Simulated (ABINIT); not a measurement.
A calculation with ABINIT 10.8.3 (patched build) of CuAs2 (ASE script, structure from a P1 CIF):

File run.py:

```python
import json, os
import numpy as np
from ase.units import GPa
from ase.calculators.abinit import Abinit, AbinitProfile
from ase.io import read

atoms = read('CuAs2.cif')

profile = AbinitProfile(command='abinit', pp_paths=[os.path.abspath('pseudos')])
params = dict(
    pps='pawxml', xc='PBE',
    ecut=707.496,
    pawecutdg=1306.1465,
    pawxcdev=0,
    kptopt=1,
    ngkpt=[9, 9, 9],
    nshiftk=1,
    shiftk=[0.0, 0.0, 0.0],
    ixc=11,
    nband=30,
    occopt=3,
    tsmear=0.05,
    nstep=100,
    tolvrs=1e-09,
    prtwf=0,
    prtden=0,
)

atoms.calc = Abinit(profile=profile, directory='run', **params)
energy = atoms.get_potential_energy()
forces = atoms.get_forces()
stress = atoms.get_stress()
print(f'energy {energy:.6f} eV')
print('forces (eV/A)')
print(np.round(forces, 5))
print('stress (GPa, Voigt, tension positive)', np.round(stress / GPa, 4))
json.dump(dict(energy=energy, forces=forces.tolist(), stress=stress.tolist(), cell=atoms.cell.tolist(), frac=atoms.get_scaled_positions(wrap=False).tolist()), open('results.json', 'w'))
```

Contents of CuAs2.cif:

```cif
data_CuAs2
_cell_length_a 4.27811198
_cell_length_b 4.27811198
_cell_length_c 4.27811198
_cell_angle_alpha 120.17541503
_cell_angle_beta 120.17541503
_cell_angle_gamma 89.69643983
_space_group_name_H-M_alt 'P1'
_space_group_name_Hall 'P 1'
_space_group_IT_number 1
loop_
_space_group_symop_operation_xyz
'x,y,z'
loop_
_atom_site_label
_atom_site_type_symbol
_atom_site_symmetry_multiplicity
_atom_site_Wyckoff_symbol
_atom_site_fract_x
_atom_site_fract_y
_atom_site_fract_z
_atom_site_occupancy
As1 As 1 a 0.2500000000 0.7500000000 0.5000000000 1
As2 As 1 a 0.7500000000 0.2500000000 0.5000000000 1
Cu1 Cu 1 a 0.0000000000 0.0000000000 0.0000000000 1
```

Potentials or basis: JTH PAW PBE v2.0.

Run with:

```sh
$ python run.py
```

The cell comes from a database or a generator and needn't be the stable form of this composition.

Problem. Write the same calculation in another form: native input, structure from a POSCAR.

Solution. As run:

File run.abi:

```
pp_dirpath "./"
pseudos "As.GGA_PBE-JTH.xml, Cu.GGA_PBE-JTH.xml"

structure "poscar:POSCAR"
natom 3

ecut 26.0
pawecutdg 48.0
pawxcdev 0

kptopt 1
ngkpt 9 9 9
nshiftk 1
shiftk 0.0 0.0 0.0

ixc 11

nband 30
occopt 3
tsmear 0.05 eV

nstep 100
tolvrs 1.0e-9

iomode 3
prtwf 0
prtden 0
prteig 0
prtebands 0
```

The input POSCAR:

```
CuAs2
1.0
   -2.1333820000      2.1333820000      3.0330850000
    2.1333820000     -2.1333820000      3.0330850000
    2.1333820000      2.1333820000     -3.0330850000
As Cu
2 1
Direct
    0.2500000000      0.7500000000      0.5000000000  As
    0.7500000000      0.2500000000      0.5000000000  As
    0.0000000000      0.0000000000      0.0000000000  Cu
```

Potentials or basis: JTH PAW PBE v2.0.

Launch:

```console
$ abinit run.abi > log 2>&1
```

Both were run:

|  | ASE script, structure from a P1 CIF | native input, structure from a POSCAR |
| --- | --- | --- |
| Pressure | 0.3 GPa | 0.3 GPa |
| Band gap on the k mesh | none (metal or under the smearing width) | none (metal or under the smearing width) |
| Valence electrons inside the program's atomic spheres | As 12.54; Cu 17.33 | As 12.54; Cu 17.33 |

Keys that steer only the numerical path or the files written may differ.

Run times: two timed runs behind this (PBE single point; inputs of 3 atoms) took 5.8 min of wall time each, on one thread of Arm Neoverse V1. The hosts were shared, so the times are rough.
